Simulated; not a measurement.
**Mg: response to strain**

Mg is deformed so: equal xx and yy strain of +1 %. What stress and forces result, by LAPW, PAW and all-electron datasets made for the crystal?

Method: DFT LDA, scalar-relativistic.

**1. The system as given**

Symmetry: P6_3/mmc, No. 194, hexagonal system. Conventional cell: a = 3.209 Å, b = 3.209 Å, c = 5.210 Å, α = 90.00°, β = 90.00°, γ = 120.00°. Around Mg (site symmetry -6m2) lie 12 Mg at 3.20 to 3.21 Å.

Structure file:

```xyz
2
Lattice="3.2093 0.0000 0.0000 -1.6046 2.7793 0.0000 0.0000 0.0000 5.2103" Properties=species:S:1:pos:R:3 pbc="T T T"
Mg    0.0000    1.8529    1.3026
Mg    1.6046    0.9264    3.9077
```

Atoms are numbered in the order of the input: Mg1, Mg2.

**2. After the deformation**

Space group P6_3/mmc before, P6_3/mmc after.

**3. LAPW, all electrons**

File input.yaml:

```yaml
crystal:
  lattice:
    - [3.2413642478, 0.0, 0.0]
    - [-1.6206821239, 2.8071037816, 0.0]
    - [0.0, 0.0, 5.21033]
  atoms:
    - { symbol: Mg, position: [0.3333333333, 0.6666666667, 0.25] }
    - { symbol: Mg, position: [0.6666666667, 0.3333333333, 0.75] }
kpoints:
  mp_grid: { grid: [12, 12, 7] }
  band_path:
    path:
      - [0.0, 0.0, 0.0]
      - [0.5, 0.0, 0.0]
      - [0.3333333333, 0.3333333333, 0.0]
      - [0.0, 0.0, 0.0]
      - [0.0, 0.0, 0.5]
      - [0.5, 0.0, 0.5]
      - [0.3333333333, 0.3333333333, 0.5]
      - [0.0, 0.0, 0.5]
      - [0.5, 0.0, 0.5]
    npoints: 5
scf:
  occupations: { method: fermi_dirac, width: 0.05 }
hamiltonian:
  xc: lda
  pseudopotentials: { kind: all_electron, lapw: { basis_error: 0.001 } }
output:
  forces: true
  stress: true
  eigenvalues: true
```

Command:

```console
$ dft run input.yaml --threads 1 --pin off --max-ram 3072MiB --backend cpu --events-out ev --progress --plain --runs-dir out
```

The program printed, cut to the lines that bear on the results:

```text
LAPW: plane waves up to 5.208 Å⁻¹, error target 1.0e-3 eV per atom; small_component_spin mean_spin; Mg in spheres of 1.604 Å, 10 of its electrons in bands, Dirac shells []
[...]
Pseudopotentials: kind: all_electron
Pseudopotential: Mg, LAPW, valence charge 10, Koelling and Harmon's equation, gaussian nucleus
Functional definition: SPW92
[...]
Crystal: 2 atoms, lattice volume = 47.408 Å³
Basis set: ecut = 103.33536176832833 eV, 111 PW (Γ), exchange–correlation at level 2
Bands: 14, of which v1, the nominal top of the filled ones, is band 10 counted from 1 (9 counted from 0)
Symmetry: 24 space group operations
Space group: P63/mmc (ITA 194), of the structure as read, at distance tolerance 3.6e-5 Å
k-points: 76 of 1008
[...]
SCF iter   1: F=—  HF=-10858.468229 eV  |F-HF|=—  |Δ(HF+E_count)|=         —  Δρ=7.27e-3  dr2=2.11e-2  ethr=1.05e-4  ⟨swp⟩=3.2  Hψ=8047  notcnv=0
[...]
SCF iter   6: F=-10858.446590 eV  HF=-10858.446590 eV  |F-HF|=6.40e-10  |Δ(HF+E_count)|=   2.97e-8  Δρ=2.58e-6  dr2=3.63e-9  ethr=2.40e-9  ⟨swp⟩=2.2  Hψ=3074  notcnv=0
[...]
NSCF: frozen V_eff on 41 k-points
SCF converged after 6 iterations
Free energy (F): -10858.446590 eV
[...]
E sigma→0 (E₀):  -10858.442856 eV
Entropy (-TS):   -0.007467 eV (-3.733 meV/atom)
Fermi energy:    4.906637 eV
[...]
--- Forces (eV/Å), atoms counted from 1 ---
  atom   1  Mg    -0.00000000     0.00000000     0.00000000
  atom   2  Mg    -0.00000000    -0.00000000    -0.00000000
[...]
--- Stress (GPa, compression-positive) ---
       -2.912140       0.000000       0.000000
        0.000000      -2.912140       0.000000
        0.000000       0.000000      -3.306583
  P = ⅓ Tr σ = -3.0436 GPa (-30.436 kbar)
--- Band table (eV; the first three rows and the last of 76) ---
  k-point 0: bands = ["-70.4206", "-70.4178", "-37.8553", "-37.8282", "-37.8282", "-37.8252", "-37.8235", "-37.8235", "-1.8232", "3.4209", "3.7705", "15.5228", "15.5228", "15.5722"]
[...]
```

Run time: 3.9 s. Hardware: 1 thread of Arm Neoverse V2, shared host; peak memory 0.23 GiB.

Result: pressure -3.04 GPa; no gap.

**4. Frozen-core PAW**

File input.yaml:

```yaml
crystal:
  lattice:
    - [3.2413642478, 0.0, 0.0]
    - [-1.6206821239, 2.8071037816, 0.0]
    - [0.0, 0.0, 5.21033]
  atoms:
    - { symbol: Mg, position: [0.3333333333, 0.6666666667, 0.25] }
    - { symbol: Mg, position: [0.6666666667, 0.3333333333, 0.75] }
kpoints:
  mp_grid: { grid: [12, 12, 7] }
scf:
  occupations: { method: fermi_dirac, width: 0.05 }
hamiltonian:
  xc: lda
  pseudopotentials: { kind: paw }
output:
  forces: true
  stress: true
  eigenvalues: true
  efg: { contact_densities: true }
```

Command:

```console
$ dft run input.yaml --threads 1 --pin off --max-ram 3072MiB --backend cpu --events-out ev --progress --plain --runs-dir out
```

The program printed, cut to the lines that bear on the results:

```text
[...]
Pseudopotentials: kind: paw
Pseudopotential: Mg, paw, valence charge 10, recommended cutoff 420 eV (normal)
[... 1 set-up line as earlier in the session ...]
[...]
Crystal: 2 atoms, lattice volume = 47.408 Å³
Basis set: ecut = 420 eV, 941 PW (Γ)
Bands: 14, of which v1, the nominal top of the filled ones, is band 10 counted from 1 (9 counted from 0)
[... 2 set-up lines as earlier in the session ...]
k-points: 76 of 1008
[...]
SCF iter   1: F=—  HF=-3803.174406 eV  |F-HF|=—  |Δ(HF+E_count)|=         —  Δρ=5.95e-3  dr2=6.19e-3  ethr=1.77e-3  ⟨swp⟩=5.9  Hψ=5582  notcnv=0
[...]
SCF iter   6: F=-3803.166818 eV  HF=-3803.166818 eV  |F-HF|=2.77e-10  |Δ(HF+E_count)|=   2.05e-8  Δρ=7.03e-7  dr2=9.18e-11  ethr=6.03e-11  ⟨swp⟩=1.9  Hψ=3349  notcnv=0
[...]
SCF converged after 6 iterations
Free energy (F): -3803.166818 eV
[...]
--- Forces (eV/Å), atoms counted from 1 ---
  atom   1  Mg     0.00000000     0.00000000     0.00000000
  atom   2  Mg    -0.00000000    -0.00000000    -0.00000000
[...]
--- Stress (GPa, compression-positive) ---
       -2.937693       0.000000       0.000000
        0.000000      -2.937693       0.000000
        0.000000       0.000000      -3.332051
  P = ⅓ Tr σ = -3.0691 GPa (-30.691 kbar)
--- PAW observables at the nuclei: V_zz in 10²¹ V/m², potentials from the cell's mean, atoms counted from 1 ---
  atom   1  Mg V_zz =    +0.096568   η = 0.0000   by run symmetry: allowed
            electrostatic potential = -1097.533501 V   contact ρ = 7718.187035 e/Å³
  atom   2  Mg V_zz =    +0.096568   η = 0.0000   by run symmetry: allowed
            electrostatic potential = -1097.533501 V   contact ρ = 7718.187035 e/Å³
--- Band table (eV; the first three rows and the last of 76) ---
  k-point 0: bands = ["-70.1862", "-70.1834", "-37.6286", "-37.6016", "-37.6016", "-37.5986", "-37.5969", "-37.5969", "-1.5805", "3.6624", "4.0129", "15.7555", "15.7555", "15.8048"]
[...]
```

It took 1.9 s on 1 thread of Arm Neoverse V2, shared host; peak memory 0.31 GiB.

This run gives: pressure -3.07 GPa; no gap; Vzz Mg1 0.10 (η = 0.00) (10²¹ V/m²).

**5. All-electron PAW on datasets made for the crystal**

input.yaml, as its differences from that of step 4:

```diff
@@ -14,3 +14,3 @@
   xc: lda
-  pseudopotentials: { kind: paw }
+  pseudopotentials: { kind: all_electron, datasets: crystal }
 output:
```

Command:

```console
$ dft run input.yaml --threads 1 --pin off --max-ram 3072MiB --backend cpu --events-out ev --progress --plain --runs-dir out
```

The program printed, cut to the lines that bear on the results:

```text
[...]
band count auto-derived: 7 (N_el = 4.0; filled up to band 2; 6 by the electrons, moments and atoms)
[...]
[... 1 set-up line as earlier in the session ...]
Pseudopotential: Mg, paw, valence charge 2, recommended cutoff 100 eV (normal), Koelling and Harmon's equation, gaussian nucleus
[... 1 set-up line as earlier in the session ...]
[...]
Crystal: 2 atoms, lattice volume = 47.408 Å³
Basis set: ecut = 100 eV, 111 PW (Γ)
Bands: 7, of which v1, the nominal top of the filled ones, is band 2 counted from 1 (1 counted from 0)
[... 2 set-up lines as earlier in the session ...]
k-points: 76 of 1008
[...]
SCF iter   1: F=—  HF=-10858.475366 eV  |F-HF|=—  |Δ(HF+E_count)|=         —  Δρ=1.22e-2  dr2=8.71e-2  ethr=2.12e-3  ⟨swp⟩=3.6  Hψ=3615  notcnv=0
[...]
  The terms above E_closure are by the made datasets' own strengths, without shells solved beside the bands.
--- Forces (eV/Å), atoms counted from 1 ---
  atom   1  Mg     0.00000000     0.00000000     0.00000000
  atom   2  Mg    -0.00000000    -0.00000000    -0.00000000
[...]
--- Stress (GPa, compression-positive) ---
       -2.916469       0.000000       0.000000
       -0.000000      -2.916469       0.000000
        0.000000       0.000000      -3.309916
  P = ⅓ Tr σ = -3.0476 GPa (-30.476 kbar)
--- PAW observables at the nuclei: V_zz in 10²¹ V/m², potentials from the cell's mean, atoms counted from 1 ---
  atom   1  Mg V_zz =    +0.100506   η = 0.0000   by run symmetry: allowed
            electrostatic potential = -1095.582750 V   contact ρ = 7722.466248 e/Å³
  atom   2  Mg V_zz =    +0.100506   η = 0.0000   by run symmetry: allowed
            electrostatic potential = -1095.582750 V   contact ρ = 7722.466248 e/Å³
--- Band table (eV; the first three rows and the last of 76) ---
  k-point 0: bands = ["-1.8232", "3.4209", "3.7704", "15.5228", "15.5228"]
[...]
```

Run time: 1.5 s. Hardware: 1 thread of Arm Neoverse V2, shared host; peak memory 0.25 GiB.

This run gives: pressure -3.05 GPa; no gap; Vzz Mg1 0.10 (η = 0.00) (10²¹ V/m²).

**6. Side by side**

Stress (GPa, compression positive):

```
          method     xx     yy     zz    yz    xz    xy
            LAPW  -2.91  -2.91  -3.31  0.00  0.00  0.00
             PAW  -2.94  -2.94  -3.33  0.00  0.00  0.00
crystal datasets  -2.92  -2.92  -3.31  0.00  0.00  0.00
```

| method | pressure (GPa) | Vzz Mg1 (10²¹ V/m²) | SCF cycles, all passes |
| --- | --- | --- | --- |
| LAPW | -3.04 | – | 6 |
| PAW | -3.07 | 0.10 | 6 |
| crystal datasets | -3.05 | 0.10 | 5 |

**7. Results**

```
                                 quantity                                              value
                                 pressure  LAPW -3.04, PAW -3.07, crystal datasets -3.05 GPa
largest shear or deviatoric stress (LAPW)                                           0.26 GPa
```

**Reading.** The largest part of the stress beyond the pressure is 0.26 GPa in size, in the zz component; the atoms are carried along and not relaxed. No run of the undeformed cell stands beside it, so the pressure holds what the given cell had before the change. PAW: stress within 0.03 GPa of LAPW. Crystal datasets: stress within 0.01 GPa of LAPW.
